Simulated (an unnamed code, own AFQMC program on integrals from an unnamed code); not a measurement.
# CH₂Ge (singlet): quantum Monte Carlo beside coupled cluster, cc-pVDZ, part 2 of 2

unnamed code, Gaussian basis, and an in-house AFQMC program on its integrals; all values are calculated; cc-pVDZ, frozen cores. Earlier steps stand in the parts before.

## (13) Phaseless AFQMC, CISD trial on RHF (settings varied)

It reads the integrals that the CCSD(T) run on this determinant wrote.

The run is started by

```bash
> afqmc ham --method phaseless --trial cisd --walkers 10 --populations 1 --least-time 40 --time-step 0.05 --steps-per-block 25 --equilibration-blocks 96 --max-blocks 640 --target-error 0.00076 --factor-cut 1e-05 --seed 8095 --taylor-order 2
```

Standard output:

```text
orbitals 36  electrons 5 5  factors 289 of 548
reference energy -2114.20247863 Eh
CCSD correlation -0.25956976 Eh in 13 cycles, weight of the determinant in the CISD state 0.7952
energy of the start -2114.462048 Eh
 block  time / (1/Eh)  mean weight  energy / Eh
     1     1.250  1.0175  -2114.475191
     2     2.500  0.9575  -2114.461285
     3     3.750  1.0350  -2114.464254
     4     5.000  0.9879  -2114.456540
     5     6.250  0.9361  -2114.469017
     6     7.500  0.9968  -2114.469993
     7     8.750  0.9958  -2114.483427
     8    10.000  0.9207  -2114.471925
     9    11.250  0.9742  -2114.461556
    10    12.500  1.0069  -2114.489551
    19    23.750  1.0167  -2114.464814
    37    46.250  0.9576  -2114.479146
    55    68.750  1.0357  -2114.470997
    73    91.250  0.9930  -2114.480721
    91   113.750  1.0251  -2114.470209
   109   136.250  1.0001  -2114.472390
   127   158.750  1.0081  -2114.483279
   145   181.250  0.9824  -2114.486963
   163   203.750  1.0598  -2114.466165
   181   226.250  0.9909  -2114.493266
   199   248.750  1.0028  -2114.488939
   217   271.250  1.0024  -2114.478345
   235   293.750  1.0107  -2114.490402
   253   316.250  1.0272  -2114.488873
   271   338.750  0.9373  -2114.471649
   289   361.250  0.9866  -2114.471905
   307   383.750  0.9860  -2114.475962
   325   406.250  0.9677  -2114.481229
   343   428.750  1.0288  -2114.504153
   361   451.250  0.9360  -2114.457691
   379   473.750  0.9958  -2114.466876
   397   496.250  1.0007  -2114.475029
   415   518.750  0.9648  -2114.464750
   433   541.250  0.9971  -2114.475594
   451   563.750  1.0019  -2114.461743
   469   586.250  1.0004  -2114.457296
   487   608.750  1.0062  -2114.501445
   505   631.250  0.9602  -2114.473651
   523   653.750  0.9668  -2114.504177
   541   676.250  1.0182  -2114.469592
   559   698.750  1.0173  -2114.471409
   577   721.250  1.0049  -2114.464967
   595   743.750  1.0256  -2114.536299
   613   766.250  1.0329  -2114.458099
   631   788.750  1.0304  -2114.475771
   649   811.250  0.9712  -2114.484101
   667   833.750  0.9754  -2114.463577
   685   856.250  0.9326  -2114.501308
   703   878.750  1.0425  -2114.473151
   721   901.250  0.9924  -2114.481340
blocks merged  error / Eh  count
     1  0.000875  640
     2  0.000953  320
     4  0.000888  160
     8  0.000844  80
    16  0.000895  40
    32  0.000943  20
    64  0.001028  10
energy -2114.479074 +/- 0.000943 Eh
```

Energy -57537.9068 ± 0.0257 eV. Caveats: constraint bias not in the error.

## (14) UHF

Input file in.yaml:

```yaml
crystal:
  periodic: [false, false, false]
  atoms:
    - {symbol: Ge, position_ang: [0.000000, -0.042396, 0.251137]}
    - {symbol: C, position_ang: [0.000000, 0.196479, -1.432580]}
    - {symbol: H, position_ang: [0.000000, 0.984283, 1.379496]}
    - {symbol: H, position_ang: [0.000000, -0.270164, -2.407607]}
basis:
  gaussian: {orbitals: cc-pVDZ}
magnetization: {spin_polarized: true, initial_magnetization: 0}
hamiltonian: {xc: hf}
output: {orbitals: {seedname: orbitals}}
```

The run is started by

```bash
> dft run in.yaml --threads 1 --pin off --events-out ev --progress --plain --max-ram 1843MiB
```

Standard output:

```text
Functional definition: HF
  name "HF"
  cite "Fock, Z. Phys. 61, 126 (1930) doi:10.1007/BF01340294"
  parent pbe
  exchange = exact_x
  correlation = 0
548 factors; integrals over basis functions are off by at most 1.1e-3 eV
mean field evaluation 1: about -57527.3637 eV, gradient 2.0e1 eV
mean field evaluation 2: about -57527.3661 eV, gradient 2.0e1 eV
mean field evaluation 4: about -57530.2695 eV, gradient 1.9e0 eV
mean field evaluation 8: about -57530.3728 eV, gradient 2.8e-1 eV
mean field evaluation 16: about -57530.4892 eV, gradient 7.5e-1 eV
mean field evaluation 32: about -57531.3039 eV, gradient 2.3e-4 eV
mean field evaluation 64: about -57523.9683 eV, gradient 2.0e1 eV
mean field evaluation 96: about -57530.3803 eV, gradient 5.5e-3 eV
mean field -57531.30388396 eV, -2114.2364216172 hartree, gradient 1.8e-5 eV, S^2 1.244919; 7 other end points of the search recorded, 0 dependent functions left out
reference -57531.30388396 eV, -2114.2364216172 hartree; 20, 20 occupied and 31, 31 virtual orbitals, 548 factors
Total energy: -57531.30388396 eV, -2114.2364216172 hartree
```

Wall time 1.9 s (1 thread of Arm Neoverse V2, shared host).

From the report: ⟨S²⟩ of the determinant 1.245 (pure singlet: 0.00). The determinant is far from a pure spin state, so its energy mixes those of several spin states (harmless only where they are near-degenerate, as at dissociation).

## (15) CCSD(T) on UHF

in.yaml: that of step 14 with these lines changed.

```diff
@@ -10,3 +10,2 @@
 magnetization: {spin_polarized: true, initial_magnetization: 0}
-hamiltonian: {xc: hf}
-output: {orbitals: {seedname: orbitals}}
+correlation: {method: ccsd_t, electrons: outside_noble_gas, hamiltonian_folder: ham}
```

Launched as before.

Standard output (excerpt; [...] marks lines left out):

```text
Functional definition: HF
  name "HF"
  cite "Fock, Z. Phys. 61, 126 (1930) doi:10.1007/BF01340294"
  parent pbe
[...]
548 factors; integrals over basis functions are off by at most 1.1e-3 eV
[...]
mean field -57531.30388396 eV, -2114.2364216172 hartree, gradient 1.8e-6 eV, S^2 1.244919; 12 other end points of the search recorded, 0 dependent functions left out
determinant -57531.30388396 eV, -2114.2364216172 hartree, with singles and doubles -57537.28415519 eV, -2114.4561925315 hartree
determinant -57530.75264953 eV, -2114.2161641254 hartree, with singles and doubles -57537.36827080 eV, -2114.4592837228 hartree
determinant -57529.70182385 eV, -2114.1775469941 hartree, with singles and doubles -57535.43462941 eV, -2114.3882237127 hartree
determinant -57531.30388396 eV, -2114.2364216172 hartree, with singles and doubles -57537.35946375 eV, -2114.4589600699 hartree
determinant -57530.75264953 eV, -2114.2161641254 hartree, with singles and doubles -57537.45990829 eV, -2114.4626513387 hartree
determinant -57530.72628575 eV, -2114.2151952744 hartree, with singles and doubles -57537.36543020 eV, -2114.4591793328 hartree
determinant -57530.38024832 eV, -2114.2024786334 hartree, with singles and doubles -57537.44364123 eV, -2114.4620535352 hartree
15 core orbitals not correlated: weight in the atoms' cores, before any rotation towards them, 0.997 or more for the frozen orbitals, at most 0.002 for the correlated occupied ones
reference -57531.30388396 eV, -2114.2364216172 hartree; 5, 5 occupied and 31, 31 virtual orbitals, 548 factors
second order -4.52996879 eV of doubles, -0.00000000 eV of singles
cycle   1  -6.05558009 eV  change   -3.0e-7 eV  update   3.1e-6
perturbative correction -0.34586555 eV, -0.0127103245 hartree
Total energy: -57537.70532961 eV, -2114.4716704056 hartree
```

Wall time 11 s (1 thread of Arm Neoverse V2, shared host).

From the report: ⟨S²⟩ of the determinant 1.245 (pure singlet: 0.00); correlation -6.4014 eV; T1 0.111; largest double amplitude 0.18. The determinant is far from a pure spin state, so its energy mixes those of several spin states (harmless only where they are near-degenerate, as at dissociation).

This run also writes the integrals to the folder ham.

## (16) CCSDT(Q) on UHF

in.yaml: that of step 15 with these lines changed.

```diff
@@ -10,2 +10,2 @@
 magnetization: {spin_polarized: true, initial_magnetization: 0}
-correlation: {method: ccsd_t, electrons: outside_noble_gas, hamiltonian_folder: ham}
+correlation: {method: ccsdt_q, electrons: outside_noble_gas}
```

Launched as before.

Standard output (excerpt; [...] marks lines left out):

```text
Functional definition: HF
  name "HF"
  cite "Fock, Z. Phys. 61, 126 (1930) doi:10.1007/BF01340294"
  parent pbe
[...]
977 factors; integrals over basis functions are off by at most 1.8e-7 eV
[...]
mean field -57531.30404144 eV, -2114.2364274044 hartree, gradient 1.9e-6 eV, S^2 1.244921; 14 other end points of the search recorded, 0 dependent functions left out
determinant -57531.30404144 eV, -2114.2364274044 hartree, with singles and doubles -57537.28432025 eV, -2114.4561985970 hartree
determinant -57530.75280959 eV, -2114.2161700075 hartree, with singles and doubles -57537.36843310 eV, -2114.4592896874 hartree
determinant -57529.70198610 eV, -2114.1775529565 hartree, with singles and doubles -57535.43480129 eV, -2114.3882300290 hartree
determinant -57531.30404144 eV, -2114.2364274044 hartree, with singles and doubles -57537.35962754 eV, -2114.4589660891 hartree
determinant -57530.75280959 eV, -2114.2161700075 hartree, with singles and doubles -57537.46006964 eV, -2114.4626572682 hartree
determinant -57530.72644419 eV, -2114.2152010969 hartree, with singles and doubles -57537.36559105 eV, -2114.4591852439 hartree
determinant -57530.38040449 eV, -2114.2024843726 hartree, with singles and doubles -57537.44380179 eV, -2114.4620594357 hartree
15 core orbitals not correlated: weight in the atoms' cores, before any rotation towards them, 0.997 or more for the frozen orbitals, at most 0.002 for the correlated occupied ones
reference -57531.30404144 eV, -2114.2364274044 hartree; 5, 5 occupied and 31, 31 virtual orbitals, 977 factors
second order -4.52998851 eV of doubles, -0.00000000 eV of singles
cycle   1  -5.10328895 eV  change   -5.7e-1 eV  update   1.1e-1
[...]
cycle  24  -6.55885526 eV  change    6.1e-7 eV  update   4.1e-7
perturbative correction -0.06459899 eV, -0.0023739692 hartree
Total energy: -57537.92749570 eV, -2114.4798348589 hartree
```

It took 32 s on 1 thread of Arm Neoverse V2, shared host; peak memory 0.3 GiB.

From the report: ⟨S²⟩ of the determinant 1.245 (pure singlet: 0.00); correlation -6.6235 eV; T1 0.139; largest double amplitude 0.26. The determinant is far from a pure spin state, so its energy mixes those of several spin states (harmless only where they are near-degenerate, as at dissociation).

## (17) Phaseless AFQMC, CISD trial on UHF

It reads the integrals that the CCSD(T) run on this determinant wrote.

The run is started by

```bash
> afqmc ham --method phaseless --trial cisd --walkers 70 --populations 1 --least-time 40 --time-step 0.005 --steps-per-block 50 --equilibration-blocks 28 --max-blocks 300 --target-error 0.00038 --factor-cut 1e-05 --start spin_pure --seed 7944 --release-times 0.24,0.51,0.99,1.62,2.4 --release-step 0.03 --release-every 4 --taylor-order 6
```

Standard output:

```text
orbitals 36  electrons 5 5  factors 289 of 548
reference energy -2114.23642162 Eh
CCSD correlation -0.22253841 Eh in 17 cycles, weight of the determinant in the CISD state 0.6408
energy of the start -2114.387670 Eh
 block  time / (1/Eh)  mean weight  energy / Eh
     1     0.250  1.0016  -2114.417169
     2     0.500  0.9993  -2114.434822
     3     0.750  1.0007  -2114.449764
     4     1.000  1.0021  -2114.456033
     5     1.250  1.0001  -2114.454307
     6     1.500  0.9999  -2114.466044
     7     1.750  1.0008  -2114.465650
     8     2.000  0.9984  -2114.466530
     9     2.250  0.9980  -2114.463774
    10     2.500  1.0009  -2114.480311
    17     4.250  1.0013  -2114.474942
    25     6.250  1.0016  -2114.467218
    33     8.250  1.0002  -2114.466865
    41    10.250  1.0008  -2114.487894
    49    12.250  1.0002  -2114.472431
    57    14.250  0.9993  -2114.476657
    65    16.250  0.9993  -2114.468930
    73    18.250  0.9990  -2114.481197
    81    20.250  0.9975  -2114.471233
    89    22.250  0.9981  -2114.480996
    97    24.250  0.9998  -2114.478260
   105    26.250  1.0007  -2114.476089
   113    28.250  0.9977  -2114.459936
   121    30.250  0.9989  -2114.477506
   129    32.250  1.0008  -2114.459085
   137    34.250  0.9966  -2114.479149
   145    36.250  0.9993  -2114.466929
   153    38.250  1.0008  -2114.464809
   161    40.250  1.0016  -2114.478718
   169    42.250  1.0012  -2114.477575
   177    44.250  0.9991  -2114.467977
   185    46.250  0.9983  -2114.485297
   193    48.250  0.9998  -2114.483587
   201    50.250  1.0007  -2114.492853
   209    52.250  1.0010  -2114.477104
   217    54.250  1.0010  -2114.474593
   225    56.250  1.0007  -2114.484269
   233    58.250  1.0010  -2114.498249
   241    60.250  0.9997  -2114.484005
   249    62.250  0.9993  -2114.476849
   257    64.250  1.0010  -2114.477797
   265    66.250  1.0003  -2114.485347
   273    68.250  0.9973  -2114.499052
   281    70.250  1.0016  -2114.478876
   289    72.250  1.0000  -2114.468708
   297    74.250  1.0007  -2114.466199
   305    76.250  1.0007  -2114.489337
   313    78.250  1.0014  -2114.483932
   321    80.250  0.9999  -2114.470237
blocks merged  error / Eh  count
     1  0.000565  300
     2  0.000726  150
     4  0.000916  75
     8  0.001085  37
    16  0.001319  18
    32  0.001400  9
released: time / (1/Eh)  energy / Eh  error  mean overlap
  0.24  -2114.476755  0.001199  1.0024
  0.51  -2114.478112  0.001253  1.0020
  0.99  -2114.479534  0.001626  0.9970
  1.62  -2114.478122  0.001458  1.0114
  2.40  -2114.478858  0.001959  1.0111
energy -2114.476476 +/- 0.001319 Eh
```

Hardware: 1 thread of Arm Neoverse V2, shared host.

Energy -57537.8361 ± 0.0359 eV. The run doesn't count as converged. Caveats: constraint bias not in the error; error above the target.

## (18) Phaseless AFQMC, single-determinant trial on UHF

It reads the integrals that the CCSD(T) run on this determinant wrote.

The run is started by

```bash
> afqmc ham --method phaseless --trial hf --walkers 140 --populations 1 --least-time 40 --time-step 0.005 --steps-per-block 20 --equilibration-blocks 112 --max-blocks 600 --target-error 0.00114 --factor-cut 1e-05 --start spin_pure --seed 5199 --taylor-order 6
```

Standard output:

```text
orbitals 36  electrons 5 5  factors 289 of 548
reference energy -2114.23642162 Eh
CCSD correlation -0.22253841 Eh in 17 cycles, weight of the determinant in the CISD state 0.6408
energy of the start -2114.258422 Eh
 block  time / (1/Eh)  mean weight  energy / Eh
     1     0.100  0.9991  -2114.298085
     2     0.200  0.9991  -2114.335957
     3     0.300  1.0000  -2114.362654
     4     0.400  1.0009  -2114.382065
     5     0.500  1.0005  -2114.403678
     6     0.600  1.0018  -2114.411874
     7     0.700  0.9994  -2114.416142
     8     0.800  0.9998  -2114.423286
     9     0.900  1.0019  -2114.430434
    10     1.000  1.0005  -2114.440170
    18     1.800  1.0005  -2114.487792
    35     3.500  0.9995  -2114.483182
    52     5.200  1.0002  -2114.493931
    69     6.900  0.9994  -2114.477637
    86     8.600  1.0005  -2114.458277
   103    10.300  0.9986  -2114.485982
   120    12.000  0.9992  -2114.468455
   137    13.700  1.0003  -2114.477717
   154    15.400  0.9996  -2114.455563
   171    17.100  0.9977  -2114.477388
   188    18.800  1.0011  -2114.490629
   205    20.500  1.0003  -2114.503782
   222    22.200  1.0005  -2114.486302
   239    23.900  0.9995  -2114.471799
   256    25.600  1.0010  -2114.485672
   273    27.300  1.0000  -2114.468090
   290    29.000  0.9997  -2114.494279
   307    30.700  0.9993  -2114.455406
   324    32.400  1.0022  -2114.471787
   341    34.100  0.9990  -2114.473534
   358    35.800  0.9984  -2114.495814
   375    37.500  1.0003  -2114.493582
   392    39.200  1.0008  -2114.485997
   409    40.900  1.0007  -2114.480037
   426    42.600  0.9988  -2114.502217
   443    44.300  1.0008  -2114.501981
   460    46.000  1.0010  -2114.480991
   477    47.700  0.9997  -2114.492049
   494    49.400  0.9993  -2114.475807
   511    51.100  1.0015  -2114.455127
   528    52.800  1.0007  -2114.485450
   545    54.500  0.9989  -2114.480994
   562    56.200  1.0013  -2114.495389
   579    57.900  1.0009  -2114.487755
   596    59.600  0.9993  -2114.475768
   613    61.300  0.9996  -2114.496662
   630    63.000  0.9997  -2114.483181
   647    64.700  1.0007  -2114.478829
   664    66.400  0.9998  -2114.477854
   681    68.100  1.0015  -2114.469068
   698    69.800  1.0006  -2114.491782
blocks merged  error / Eh  count
     1  0.000633  600
     2  0.000842  300
     4  0.001112  150
     8  0.001310  75
    16  0.001545  37
    32  0.001736  18
    64  0.001254  9
energy -2114.479698 +/- 0.001736 Eh
```

Energy -57537.9238 ± 0.0472 eV. Caveats: constraint bias not in the error; error above the target.

## (19) Free-projection AFQMC, CISD trial on UHF

It reads the integrals that the CCSD(T) run on this determinant wrote.

The run is started by

```bash
> afqmc ham --method free --trial cisd --walkers 70 --time-step 0.03 --max-blocks 80 --target-error 0.00038 --factor-cut 1e-05 --seed 2959 --times 0,0.21,0.42,0.81,1.2,1.8,2.4,3 --taylor-order 8
```

Standard output:

```text
orbitals 36  electrons 5 5  factors 289 of 548
reference energy -2114.23642162 Eh
CCSD correlation -0.22253841 Eh in 17 cycles, weight of the determinant in the CISD state 0.6408
repeat  energy at the last time / Eh  error
    10  -2114.475859  0.004535
    20  -2114.470367  0.002674
    30  -2114.471398  0.002105
    40  -2114.473401  0.001860
    50  -2114.472892  0.001594
    60  -2114.472880  0.001487
    70  -2114.472399  0.001273
    80  -2114.473055  0.001180
time / (1/Eh)  energy / Eh  error  mean overlap
  0.00  -2114.458083  0.000465  1.5564
  0.21  -2114.463958  0.000540  1.5505
  0.42  -2114.467283  0.000523  1.5498
  0.81  -2114.470698  0.000617  1.5470
  1.20  -2114.471363  0.000787  1.5787
  1.80  -2114.474174  0.000944  1.5797
  2.40  -2114.474187  0.001047  1.5982
  3.00  -2114.473055  0.001180  1.6239
energy -2114.473055 +/- 0.001180 Eh
```

Energy -57537.7430 ± 0.0321 eV. The run doesn't count as converged. Caveats: remainder of the start not in the error; start is not spin pure; error above the target.

## (20) Phaseless AFQMC, CISD trial on UHF (settings varied)

It reads the integrals that the CCSD(T) run on this determinant wrote.

The run is started by

```bash
> afqmc ham --method phaseless --trial cisd --walkers 10 --populations 1 --least-time 40 --time-step 0.05 --steps-per-block 25 --equilibration-blocks 96 --max-blocks 640 --target-error 0.00076 --factor-cut 1e-05 --start spin_pure --seed 8095 --taylor-order 2
```

Standard output:

```text
orbitals 36  electrons 5 5  factors 289 of 548
reference energy -2114.23642162 Eh
CCSD correlation -0.22253841 Eh in 17 cycles, weight of the determinant in the CISD state 0.6408
energy of the start -2114.387670 Eh
 block  time / (1/Eh)  mean weight  energy / Eh
     1     1.250  1.0289  -2114.476600
     2     2.500  0.9671  -2114.459668
     3     3.750  1.0459  -2114.460760
     4     5.000  0.9912  -2114.442661
     5     6.250  0.9522  -2114.471920
     6     7.500  0.9978  -2114.476273
     7     8.750  0.9929  -2114.487412
     8    10.000  0.9255  -2114.497726
     9    11.250  0.9688  -2114.463686
    10    12.500  1.0094  -2114.505026
    19    23.750  1.0266  -2114.491162
    37    46.250  0.9795  -2114.474941
    55    68.750  1.0345  -2114.471852
    73    91.250  0.9958  -2114.492732
    91   113.750  1.0256  -2114.475531
   109   136.250  1.0008  -2114.485791
   127   158.750  1.0131  -2114.486476
   145   181.250  0.9759  -2114.484500
   163   203.750  1.0597  -2114.466625
   181   226.250  0.9832  -2114.474392
   199   248.750  0.9958  -2114.524090
   217   271.250  0.9979  -2114.464417
   235   293.750  1.0110  -2114.485888
   253   316.250  1.0396  -2114.506774
   271   338.750  0.9368  -2114.483613
   289   361.250  0.9817  -2114.458956
   307   383.750  1.0003  -2114.479331
   325   406.250  0.9609  -2114.484758
   343   428.750  1.0300  -2114.474817
   361   451.250  0.9415  -2114.464812
   379   473.750  1.0101  -2114.481809
   397   496.250  0.9929  -2114.480557
   415   518.750  0.9649  -2114.462628
   433   541.250  0.9876  -2114.479089
   451   563.750  0.9994  -2114.459714
   469   586.250  1.0043  -2114.448333
   487   608.750  1.0082  -2114.507822
   505   631.250  0.9652  -2114.468198
   523   653.750  0.9551  -2114.498842
   541   676.250  1.0174  -2114.460058
   559   698.750  1.0182  -2114.484005
   577   721.250  1.0082  -2114.486054
   595   743.750  1.0306  -2114.512136
   613   766.250  1.0517  -2114.507030
   631   788.750  1.0317  -2114.473888
   649   811.250  0.9590  -2114.481205
   667   833.750  0.9743  -2114.473085
   685   856.250  0.9295  -2114.503402
   703   878.750  1.0408  -2114.470938
   721   901.250  0.9892  -2114.485240
blocks merged  error / Eh  count
     1  0.000932  640
     2  0.001009  320
     4  0.001022  160
     8  0.001081  80
    16  0.001079  40
    32  0.001154  20
    64  0.001403  10
energy -2114.481114 +/- 0.001154 Eh
```

Hardware: 1 thread of Arm Neoverse V2, shared host.

Energy -57537.9623 ± 0.0314 eV. Caveats: constraint bias not in the error; error above the target. The error still grows with block length (0.0294 to 0.0382 eV), so the bar may be too small.

## (21) All levels side by side

On the RHF determinant, counted from CCSDT(Q) (a yardstick, not exact):

| level | energy (eV) | from CCSDT(Q) (kcal/mol) | statistical error (kcal/mol) |
| --- | --- | --- | --- |
| HF | -57530.3802 | +174.54 |  |
| MP2 | -57536.6965 | +28.88 |  |
| CCSD | -57537.4435 | +11.66 |  |
| CCSD(T) | -57537.8813 | +1.56 |  |
| CCSDT(Q) | -57537.9490 | 0.00 |  |
| Phaseless AFQMC, CISD trial, step 0.005, 70 walkers | -57537.8497 | +2.29 | 0.62 |

On the UHF determinant, counted from CCSDT(Q) (a yardstick, not exact):

| level | energy (eV) | from CCSDT(Q) (kcal/mol) | statistical error (kcal/mol) |
| --- | --- | --- | --- |
| HF | -57531.3039 | +152.74 |  |
| MP2 | -57535.8339 | +48.28 |  |
| CCSD | -57537.3595 | +13.10 |  |
| CCSD(T) | -57537.7053 | +5.12 |  |
| CCSDT(Q) | -57537.9275 | 0.00 |  |
| Phaseless AFQMC, single-determinant trial, step 0.005, 140 walkers | -57537.9238 | +0.09 | 1.09 |

The functionals' totals stand on their own zeros and serve differences with other points: PBE -57573.019 eV; r2SCAN -57581.942 eV; PBE0 -57574.318 eV; B3LYP -57584.240 eV; wB97M-V -57579.017 eV; B2PLYP -57570.196 eV.

## (22) Results

What follows sums up all 2 parts.

| quantity | value |
| --- | --- |
| CCSD(T) on RHF from CCSDT(Q) | +1.56 kcal/mol |
| Phaseless AFQMC, CISD trial on RHF from CCSDT(Q) | +2.29 ± 0.62 kcal/mol |
| CCSD(T) on UHF from CCSDT(Q) | +5.12 kcal/mol |
| Phaseless AFQMC, single-determinant trial on UHF from CCSDT(Q) | +0.09 ± 1.09 kcal/mol |

**Reading.** On RHF the phaseless walk with the CISD trial lies +2.29 kcal/mol from CCSDT(Q), 4 times its error bar. Error bars are statistical and leave out the constraint, the time step and what remains of the start.
